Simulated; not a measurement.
# KCaF3: scans of the energy surface

This session takes KCaF3 and sets out to map the energy of atom 1 (K) over a plane and map the energy as every K atom is pushed off its site.

Computed with an electronic-structure code (DFT PBE, scalar-relativistic, plane waves, PAW, unless a step's input says otherwise).

**1. Starting point**

It takes space group Pm-3m (No. 221, cubic). Conventional cell: a = 4.482 Å, b = 4.482 Å, c = 4.482 Å, α = 90.00°, β = 90.00°, γ = 90.00°. K (site symmetry m-3m) has 12 F at 3.17 Å as nearest neighbours. Ca (site symmetry m-3m) is surrounded by 6 F at 2.24 Å. Around F (site symmetry 4/mmm) lie 2 Ca at 2.24 Å and 4 K at 3.17 Å.

As a file:

```cif
data_structure
_symmetry_space_group_name_H-M 'P 1'
_symmetry_Int_Tables_number 1
_cell_length_a 4.4817
_cell_length_b 4.4817
_cell_length_c 4.4817
_cell_angle_alpha 90.000
_cell_angle_beta 90.000
_cell_angle_gamma 90.000
_cell_volume 90.02
loop_
_atom_site_label
_atom_site_type_symbol
_atom_site_fract_x
_atom_site_fract_y
_atom_site_fract_z
_atom_site_occupancy
K1 K 0.50000 0.50000 0.50000 1
Ca1 Ca 0.00000 0.00000 0.00000 1
F1 F 0.00000 0.50000 0.00000 1
F2 F 0.00000 0.00000 0.50000 1
F3 F 0.50000 0.00000 0.00000 1
```

It goes back to an entry of the Materials Project, which need not be the stable form.

No relaxation comes first: the listed cell is the starting point.

**2. Next: an energy map of one atom**

Atom 1 (K) is moved by p along (0.000, 1.000, 0.000) and q along (0.000, 0.000, 1.000) (Å), all else fixed; its images in the other cells move with it. Points alike by symmetry are run once.

**3. At p = -0.450, q = -0.450**

The input, input.yaml:

```yaml
crystal:
  lattice:
    - [4.481726, 0.0, 0.0]
    - [0.0, 4.481726, 0.0]
    - [0.0, 0.0, 4.481726]
  atoms:
    - { symbol: K, position: [0.5, 0.3995922553, 0.3995922553] }
    - { symbol: Ca, position: [0.0, 0.0, 0.0] }
    - { symbol: F, position: [0.0, 0.5, 0.0] }
    - { symbol: F, position: [0.0, 0.0, 0.5] }
    - { symbol: F, position: [0.5, 0.0, 0.0] }
basis:
  ecutwfc: 420
kpoints:
  mp_grid: { grid: [6, 6, 6] }
hamiltonian:
  xc: pbe
scf:
  occupations: { method: gaussian, width: 0.05 }
output:
  forces: true
  stress: true
  eigenvalues: true
```

Standard output (excerpt; [...] marks lines left out):

```text
Warning: RAYON_NUM_THREADS=1 ignored (pool sized by the plan → 1); use --threads N
[...]
Pseudopotentials: kind: paw
Pseudopotential: K, paw, valence charge 9, recommended cutoff 420 eV (normal), K.paw
Pseudopotential: Ca, paw, valence charge 10, recommended cutoff 420 eV (normal), Ca.paw
Pseudopotential: F, paw, valence charge 7, recommended cutoff 420 eV (normal), F.paw
Functional definition: PBE
[...]
Crystal: 5 atoms, lattice volume = 90.019 Å³
Basis set: ecut = 420 eV, 1791 PW (Γ), exchange–correlation on 60×60×60 points (8 copies of the dense FFT grid, shifted against one another)
Bands: 25, of which v1, the nominal top of the filled ones, is band 20 counted from 1 (19 counted from 0)
Symmetry: 4 space group operations
Space group: Amm2 (ITA 38), of the structure as read, at distance tolerance 4.5e-5 Å
k-points: 52 of 216 (time reversal used)
[...]
SCF iter   1: F=—  HF=-5788.459295 eV  |F-HF|=—  |Δ(HF+E_count)|=         —  Δρ=6.22e-4  dr2=3.10e-4  ethr=1.77e-3  ⟨swp⟩=8.9  Hψ=7308  notcnv=0
[...]
SCF iter   6: F=-5788.462416 eV  HF=-5788.462416 eV  |F-HF|=1.60e-9  |Δ(HF+E_count)|=   6.96e-7  Δρ=5.49e-6  dr2=1.86e-8  ethr=2.50e-10  ⟨swp⟩=6.0  Hψ=5523  notcnv=0
[...]
SCF converged after 6 iterations
Free energy (F): -5788.462416 eV
[...]
E sigma→0 (E₀):  -5788.462416 eV
Fermi energy:    4.245624 eV
[...]
--- Forces (eV/Å), atoms counted from 1 ---
  atom   1  K      0.00000000     0.43691393     0.43691393
  atom   2  Ca     0.00000000    -0.44031536    -0.44031536
  atom   3  F      0.00000000    -0.14356611     0.17273539
  atom   4  F     -0.00000000     0.17273539    -0.14356611
  atom   5  F      0.00000000    -0.02581415    -0.02581415
[...]
--- Stress (GPa, compression-positive) ---
        1.133916       0.000000       0.000000
        0.000000       1.229792       1.508020
        0.000000       1.508020       1.229792
  P = ⅓ Tr σ = 1.1978 GPa (11.978 kbar)
--- Band table (eV; the first three rows and the last of 52) ---
  k-point 0: bands = ["-34.4648", "-25.3646", "-18.1868", "-18.0235", "-17.9715", "-15.6232", "-15.6126", "-15.5907", "-8.8460", "-8.8451", "-8.8128", "0.1682", "0.1850", "0.2241", "0.6116", "0.6874", "0.6955", "0.8617", "0.9135", "0.9338", "7.3521", "9.8353", "10.0198", "10.0986"]
[...]
```

Wall time 12 s (1 thread of an x86-64 CPU, shared host); peak memory 0.43 GiB.

**4. At p = -0.450, q = 0.000**

input.yaml: that of step 3 with these lines changed.

```diff
@@ -6,3 +6,3 @@
   atoms:
-    - { symbol: K, position: [0.5, 0.3995922553, 0.3995922553] }
+    - { symbol: K, position: [0.5, 0.3995922553, 0.5] }
     - { symbol: Ca, position: [0.0, 0.0, 0.0] }
```

Standard output (excerpt; [...] marks lines left out):

```text
Warning: RAYON_NUM_THREADS=1 ignored (pool sized by the plan → 1); use --threads N
[...]
[... 5 set-up lines as earlier in the session ...]
[...]
Crystal: 5 atoms, lattice volume = 90.019 Å³
Basis set: ecut = 420 eV, 1791 PW (Γ), exchange–correlation on 60×60×60 points (8 copies of the dense FFT grid, shifted against one another)
Bands: 25, of which v1, the nominal top of the filled ones, is band 20 counted from 1 (19 counted from 0)
Symmetry: 8 space group operations
Space group: P4mm (ITA 99), of the structure as read, at distance tolerance 4.5e-5 Å
k-points: 40 of 216 (time reversal used)
[...]
SCF iter   1: F=—  HF=-5788.544471 eV  |F-HF|=—  |Δ(HF+E_count)|=         —  Δρ=5.33e-4  dr2=1.85e-4  ethr=1.77e-3  ⟨swp⟩=8.5  Hψ=5437  notcnv=0
[...]
SCF iter   6: F=-5788.547618 eV  HF=-5788.547618 eV  |F-HF|=5.37e-8  |Δ(HF+E_count)|=   4.94e-7  Δρ=1.40e-5  dr2=1.00e-7  ethr=2.50e-10  ⟨swp⟩=6.0  Hψ=4099  notcnv=0
[...]
SCF converged after 6 iterations
Free energy (F): -5788.547618 eV
[...]
E sigma→0 (E₀):  -5788.547618 eV
Fermi energy:    4.238447 eV
[...]
--- Forces (eV/Å), atoms counted from 1 ---
  atom   1  K      0.00000000     0.19319149     0.00000000
  atom   2  Ca    -0.00000000    -0.38303462     0.00000000
  atom   3  F      0.00000000    -0.14232139     0.00000000
  atom   4  F     -0.00000000     0.16608634     0.00000000
  atom   5  F     -0.00000000     0.16608634     0.00000000
[...]
--- Stress (GPa, compression-positive) ---
        0.492681      -0.000000       0.000000
       -0.000000       0.265750       0.000000
        0.000000       0.000000       0.492681
  P = ⅓ Tr σ = 0.4170 GPa (4.170 kbar)
--- Band table (eV; the first three rows and the last of 40) ---
[... band rows left out ...]
[...]
```

Run time: 6.4 s. Hardware: 1 thread of an x86-64 CPU, shared host; peak memory 0.4 GiB.

**5. p = -0.450, q = -0.225**

input.yaml: that of step 4 with these lines changed.

```diff
@@ -6,3 +6,3 @@
   atoms:
-    - { symbol: K, position: [0.5, 0.3995922553, 0.5] }
+    - { symbol: K, position: [0.5, 0.3995922553, 0.4497961277] }
     - { symbol: Ca, position: [0.0, 0.0, 0.0] }
```

Standard output (excerpt; [...] marks lines left out):

```text
Warning: RAYON_NUM_THREADS=1 ignored (pool sized by the plan → 1); use --threads N
[...]
[... 5 set-up lines as earlier in the session ...]
[...]
Crystal: 5 atoms, lattice volume = 90.019 Å³
Basis set: ecut = 420 eV, 1791 PW (Γ), exchange–correlation on 60×60×60 points (8 copies of the dense FFT grid, shifted against one another)
Bands: 25, of which v1, the nominal top of the filled ones, is band 20 counted from 1 (19 counted from 0)
Symmetry: 2 space group operations
Space group: Pm (ITA 6), of the structure as read, at distance tolerance 4.5e-5 Å
k-points: 80 of 216 (time reversal used)
[...]
SCF iter   1: F=—  HF=-5788.525625 eV  |F-HF|=—  |Δ(HF+E_count)|=         —  Δρ=5.47e-4  dr2=2.05e-4  ethr=1.77e-3  ⟨swp⟩=8.7  Hψ=11097  notcnv=0
[...]
SCF iter   6: F=-5788.528818 eV  HF=-5788.528818 eV  |F-HF|=3.49e-8  |Δ(HF+E_count)|=   4.81e-7  Δρ=1.13e-5  dr2=6.63e-8  ethr=2.50e-10  ⟨swp⟩=6.0  Hψ=8153  notcnv=0
[...]
SCF converged after 6 iterations
Free energy (F): -5788.528818 eV
[...]
E sigma→0 (E₀):  -5788.528818 eV
Fermi energy:    4.240127 eV
[...]
--- Forces (eV/Å), atoms counted from 1 ---
  atom   1  K      0.00000000     0.24861822     0.17464642
  atom   2  Ca     0.00000000    -0.39741121    -0.22887267
  atom   3  F      0.00000000    -0.14309332     0.10305423
  atom   4  F      0.00000000     0.16795841    -0.07417694
  atom   5  F      0.00000000     0.12390442     0.02533373
[...]
--- Stress (GPa, compression-positive) ---
        0.643760       0.000000       0.000000
        0.000000       0.485551       0.681600
        0.000000       0.681600       0.683268
  P = ⅓ Tr σ = 0.6042 GPa (6.042 kbar)
--- Band table (eV; the first three rows and the last of 80) ---
[... band rows left out ...]
[...]
```

Run time: 16 s. Hardware: 1 thread of an x86-64 CPU, shared host; peak memory 0.46 GiB.

**6. p = -0.225, q = 0.000**

input.yaml: that of step 5 with these lines changed.

```diff
@@ -6,3 +6,3 @@
   atoms:
-    - { symbol: K, position: [0.5, 0.3995922553, 0.4497961277] }
+    - { symbol: K, position: [0.5, 0.4497961277, 0.5] }
     - { symbol: Ca, position: [0.0, 0.0, 0.0] }
```

Standard output (excerpt; [...] marks lines left out):

```text
Warning: RAYON_NUM_THREADS=1 ignored (pool sized by the plan → 1); use --threads N
[...]
[... 5 set-up lines as earlier in the session ...]
[...]
Crystal: 5 atoms, lattice volume = 90.019 Å³
Basis set: ecut = 420 eV, 1791 PW (Γ), exchange–correlation on 60×60×60 points (8 copies of the dense FFT grid, shifted against one another)
Bands: 25, of which v1, the nominal top of the filled ones, is band 20 counted from 1 (19 counted from 0)
[... 2 set-up lines as earlier in the session ...]
k-points: 40 of 216 (time reversal used)
[...]
SCF iter   1: F=—  HF=-5788.572727 eV  |F-HF|=—  |Δ(HF+E_count)|=         —  Δρ=4.55e-4  dr2=9.36e-5  ethr=1.77e-3  ⟨swp⟩=8.4  Hψ=5434  notcnv=0
[...]
SCF iter   7: F=-5788.575957 eV  HF=-5788.575957 eV  |F-HF|=3.56e-9  |Δ(HF+E_count)|=   1.57e-8  Δρ=3.67e-6  dr2=1.16e-8  ethr=2.50e-10  ⟨swp⟩=5.0  Hψ=3673  notcnv=0
[...]
SCF converged after 7 iterations
Free energy (F): -5788.575957 eV
[...]
E sigma→0 (E₀):  -5788.575957 eV
Fermi energy:    4.234105 eV
[...]
--- Forces (eV/Å), atoms counted from 1 ---
  atom   1  K      0.00000000     0.07102709     0.00000000
  atom   2  Ca    -0.00000000    -0.19974928     0.00000000
  atom   3  F      0.00000000    -0.07429249     0.00000000
  atom   4  F     -0.00000000     0.10146257     0.00000000
  atom   5  F     -0.00000000     0.10146257     0.00000000
[...]
--- Stress (GPa, compression-positive) ---
       -0.002586      -0.000000       0.000000
       -0.000000      -0.044082       0.000000
        0.000000       0.000000      -0.002586
  P = ⅓ Tr σ = -0.0164 GPa (-0.164 kbar)
--- Band table (eV; the first three rows and the last of 40) ---
[... band rows left out ...]
[...]
```

Run time: 7 s. Hardware: 1 thread of an x86-64 CPU, shared host; peak memory 0.4 GiB.

**7. At p = -0.225, q = -0.225**

input.yaml: that of step 6 with these lines changed.

```diff
@@ -6,3 +6,3 @@
   atoms:
-    - { symbol: K, position: [0.5, 0.4497961277, 0.5] }
+    - { symbol: K, position: [0.5, 0.4497961277, 0.4497961277] }
     - { symbol: Ca, position: [0.0, 0.0, 0.0] }
```

Standard output (excerpt; [...] marks lines left out):

```text
[...]
SCF converged after 6 iterations
Free energy (F): -5788.565860 eV
[...]
E sigma→0 (E₀):  -5788.565860 eV
Fermi energy:    4.234570 eV
[...]
--- Forces (eV/Å), atoms counted from 1 ---
  atom   1  K      0.00000000     0.09484851     0.09484851
  atom   2  Ca     0.00000000    -0.20703567    -0.20703567
  atom   3  F      0.00000000    -0.07451947     0.10192496
  atom   4  F      0.00000000     0.10192496    -0.07451947
  atom   5  F      0.00000000     0.08469718     0.08469718
[...]
--- Stress (GPa, compression-positive) ---
        0.149946       0.000000       0.000000
        0.000000       0.125301       0.314572
       -0.000000       0.314572       0.125301
  P = ⅓ Tr σ = 0.1335 GPa (1.335 kbar)
--- Band table (eV; the first three rows and the last of 52) ---
  k-point 0: bands = ["-34.3690", "-25.5022", "-18.0581", "-17.9576", "-17.9360", "-15.5155", "-15.5135", "-15.5078", "-8.9637", "-8.9629", "-8.9559", "0.2610", "0.2628", "0.2690", "0.7373", "0.7593", "0.7602", "0.9553", "0.9667", "0.9713", "7.3185", "9.9982", "10.0690", "10.0759"]
[...]
```

Wall time 12 s (1 thread of an x86-64 CPU, shared host); peak memory 0.43 GiB.

**8. The scan collected**

```
                 point  energy above the reference (meV/cell)  pressure (GPa)  largest force (eV/Å)
p = -0.450, q = -0.450                                  121.0             1.2                  0.62
 p = -0.450, q = 0.000                                   35.8             0.4                  0.38
p = -0.450, q = -0.225                                   54.6             0.6                  0.46
 p = -0.225, q = 0.000                                    7.5             0.0                  0.20
p = -0.225, q = -0.225                                   17.6             0.1                  0.29
```

**9. Next: a sublattice displacement scan**

Every K atom is moved by x along the Cartesian unit vector (-0.707, 0.000, -0.707); the cell and all other atoms stay fixed. Forces below are components along that vector, summed over the moved atoms.

**10. x = -0.300 Å**

input.yaml: that of step 7 with these lines changed.

```diff
@@ -6,3 +6,3 @@
   atoms:
-    - { symbol: K, position: [0.5, 0.4497961277, 0.4497961277] }
+    - { symbol: K, position: [0.5473326648, 0.5, 0.5473326648] }
     - { symbol: Ca, position: [0.0, 0.0, 0.0] }
```

Standard output (excerpt; [...] marks lines left out):

```text
Warning: RAYON_NUM_THREADS=1 ignored (pool sized by the plan → 1); use --threads N
[...]
[... 5 set-up lines as earlier in the session ...]
[...]
Crystal: 5 atoms, lattice volume = 90.019 Å³
Basis set: ecut = 420 eV, 1791 PW (Γ), exchange–correlation on 60×60×60 points (8 copies of the dense FFT grid, shifted against one another)
Bands: 25, of which v1, the nominal top of the filled ones, is band 20 counted from 1 (19 counted from 0)
[... 2 set-up lines as earlier in the session ...]
k-points: 52 of 216 (time reversal used)
[...]
SCF iter   1: F=—  HF=-5788.564963 eV  |F-HF|=—  |Δ(HF+E_count)|=         —  Δρ=4.73e-4  dr2=1.14e-4  ethr=1.77e-3  ⟨swp⟩=8.6  Hψ=7143  notcnv=0
[...]
SCF iter   7: F=-5788.568184 eV  HF=-5788.568184 eV  |F-HF|=9.55e-9  |Δ(HF+E_count)|=   1.67e-8  Δρ=4.85e-6  dr2=1.78e-8  ethr=2.50e-10  ⟨swp⟩=4.9  Hψ=4719  notcnv=0
[...]
SCF converged after 7 iterations
Free energy (F): -5788.568184 eV
[...]
E sigma→0 (E₀):  -5788.568184 eV
Fermi energy:    4.234513 eV
[...]
--- Forces (eV/Å), atoms counted from 1 ---
  atom   1  K     -0.08581746     0.00000000    -0.08581746
  atom   2  Ca     0.19471158     0.00000000     0.19471158
  atom   3  F     -0.08248042     0.00000000    -0.08248042
  atom   4  F     -0.09669563     0.00000000     0.07033919
  atom   5  F      0.07033919     0.00000000    -0.09669563
[...]
--- Stress (GPa, compression-positive) ---
        0.092400       0.000000       0.277848
        0.000000       0.115307       0.000000
        0.277848       0.000000       0.092400
  P = ⅓ Tr σ = 0.1000 GPa (1.000 kbar)
--- Band table (eV; the first three rows and the last of 52) ---
[... band rows left out ...]
[...]
```

Run time: 9.1 s. Hardware: 1 thread of an x86-64 CPU, shared host; peak memory 0.42 GiB.

**11. x = 0.225 Å**

input.yaml: that of step 10 with these lines changed.

```diff
@@ -6,3 +6,3 @@
   atoms:
-    - { symbol: K, position: [0.5473326648, 0.5, 0.5473326648] }
+    - { symbol: K, position: [0.4645005014, 0.5, 0.4645005014] }
     - { symbol: Ca, position: [0.0, 0.0, 0.0] }
```

Standard output (excerpt; [...] marks lines left out):

```text
Warning: RAYON_NUM_THREADS=1 ignored (pool sized by the plan → 1); use --threads N
[...]
[... 5 set-up lines as earlier in the session ...]
[...]
Crystal: 5 atoms, lattice volume = 90.019 Å³
Basis set: ecut = 420 eV, 1791 PW (Γ), exchange–correlation on 60×60×60 points (8 copies of the dense FFT grid, shifted against one another)
Bands: 25, of which v1, the nominal top of the filled ones, is band 20 counted from 1 (19 counted from 0)
[... 2 set-up lines as earlier in the session ...]
k-points: 52 of 216 (time reversal used)
[...]
SCF iter   1: F=—  HF=-5788.572327 eV  |F-HF|=—  |Δ(HF+E_count)|=         —  Δρ=4.53e-4  dr2=9.16e-5  ethr=1.77e-3  ⟨swp⟩=8.7  Hψ=7150  notcnv=0
[...]
SCF iter   7: F=-5788.575575 eV  HF=-5788.575575 eV  |F-HF|=1.76e-8  |Δ(HF+E_count)|=   3.17e-8  Δρ=6.10e-6  dr2=2.48e-8  ethr=2.50e-10  ⟨swp⟩=4.9  Hψ=4695  notcnv=0
[...]
SCF converged after 7 iterations
Free energy (F): -5788.575575 eV
[...]
E sigma→0 (E₀):  -5788.575575 eV
Fermi energy:    4.233892 eV
[...]
--- Forces (eV/Å), atoms counted from 1 ---
  atom   1  K      0.05515908     0.00000000     0.05515908
  atom   2  Ca    -0.14479855     0.00000000    -0.14479855
  atom   3  F      0.06843846     0.00000000     0.06843846
  atom   4  F      0.07412002     0.00000000    -0.05298215
  atom   5  F     -0.05298215     0.00000000     0.07412002
[...]
--- Stress (GPa, compression-positive) ---
       -0.019566       0.000000       0.152955
        0.000000      -0.004297       0.000000
        0.152955       0.000000      -0.019566
  P = ⅓ Tr σ = -0.0145 GPa (-0.145 kbar)
--- Band table (eV; the first three rows and the last of 52) ---
[... band rows left out ...]
[...]
```

Wall time 9.1 s (1 thread of an x86-64 CPU, shared host); peak memory 0.42 GiB.

**12. At x = -0.150 Å**

input.yaml: that of step 11 with these lines changed.

```diff
@@ -6,3 +6,3 @@
   atoms:
-    - { symbol: K, position: [0.4645005014, 0.5, 0.4645005014] }
+    - { symbol: K, position: [0.5236663324, 0.5, 0.5236663324] }
     - { symbol: Ca, position: [0.0, 0.0, 0.0] }
```

Standard output (excerpt; [...] marks lines left out):

```text
Warning: RAYON_NUM_THREADS=1 ignored (pool sized by the plan → 1); use --threads N
[...]
[... 5 set-up lines as earlier in the session ...]
[...]
Crystal: 5 atoms, lattice volume = 90.019 Å³
Basis set: ecut = 420 eV, 1791 PW (Γ), exchange–correlation on 60×60×60 points (8 copies of the dense FFT grid, shifted against one another)
Bands: 25, of which v1, the nominal top of the filled ones, is band 20 counted from 1 (19 counted from 0)
[... 2 set-up lines as earlier in the session ...]
k-points: 52 of 216 (time reversal used)
[...]
SCF iter   1: F=—  HF=-5788.576868 eV  |F-HF|=—  |Δ(HF+E_count)|=         —  Δρ=4.37e-4  dr2=7.62e-5  ethr=1.77e-3  ⟨swp⟩=8.6  Hψ=7103  notcnv=0
[...]
SCF iter   7: F=-5788.580169 eV  HF=-5788.580169 eV  |F-HF|=1.79e-8  |Δ(HF+E_count)|=   3.19e-8  Δρ=6.08e-6  dr2=2.27e-8  ethr=2.50e-10  ⟨swp⟩=4.8  Hψ=4634  notcnv=0
[...]
SCF converged after 7 iterations
Free energy (F): -5788.580169 eV
[...]
E sigma→0 (E₀):  -5788.580169 eV
Fermi energy:    4.233473 eV
[...]
--- Forces (eV/Å), atoms counted from 1 ---
  atom   1  K     -0.03255469     0.00000000    -0.03255469
  atom   2  Ca     0.09593426     0.00000000     0.09593426
  atom   3  F     -0.04856985     0.00000000    -0.04856985
  atom   4  F     -0.05018840     0.00000000     0.03542637
  atom   5  F      0.03542637     0.00000000    -0.05018840
[...]
--- Stress (GPa, compression-positive) ---
       -0.096058       0.000000       0.066984
        0.000000      -0.088626       0.000000
        0.066984       0.000000      -0.096058
  P = ⅓ Tr σ = -0.0936 GPa (-0.936 kbar)
--- Band table (eV; the first three rows and the last of 52) ---
[... band rows left out ...]
[...]
```

Wall time 9.7 s (1 thread of an x86-64 CPU, shared host); peak memory 0.42 GiB.

**13. Results of the scan**

Collected from the runs (energy zero: the undisturbed cell):

```csv
x (Å),ΔE (meV/cell),force on the moved atoms (eV/Å),pressure (GPa),gap on the mesh (eV)
-0.300,15.3,0.121,0.1,6.17
-0.150,3.3,0.046,-0.1,6.15
0.000,0.0,0.000,-0.2,6.14
0.225,7.9,-0.078,0.0,6.16
```

**14. Summary of results**

```
                                                                                       quantity                                     value
                                                       points finished (energy map of one atom)                                         5
                                                     costliest of them (energy map of one atom)  121.0 meV/cell at p = -0.450, q = -0.450
force constant along x, from the points at -0.150, 0 and 0.225 Å (sublattice displacement scan)                                0.32 eV/Å²
```

Energy map of one atom: no fit is made from so few points. Sublattice displacement scan: near the site the force constant is 0.32 eV/Å²; for the mass of K against a rigid frame that is a vibration of about 47 cm⁻¹. The step of 0.23 Å is wide, so anharmonic terms mix in. The undisturbed cell stays the lowest of the sampled points. The gap on the mesh stays between 6.14 and 6.17 eV.
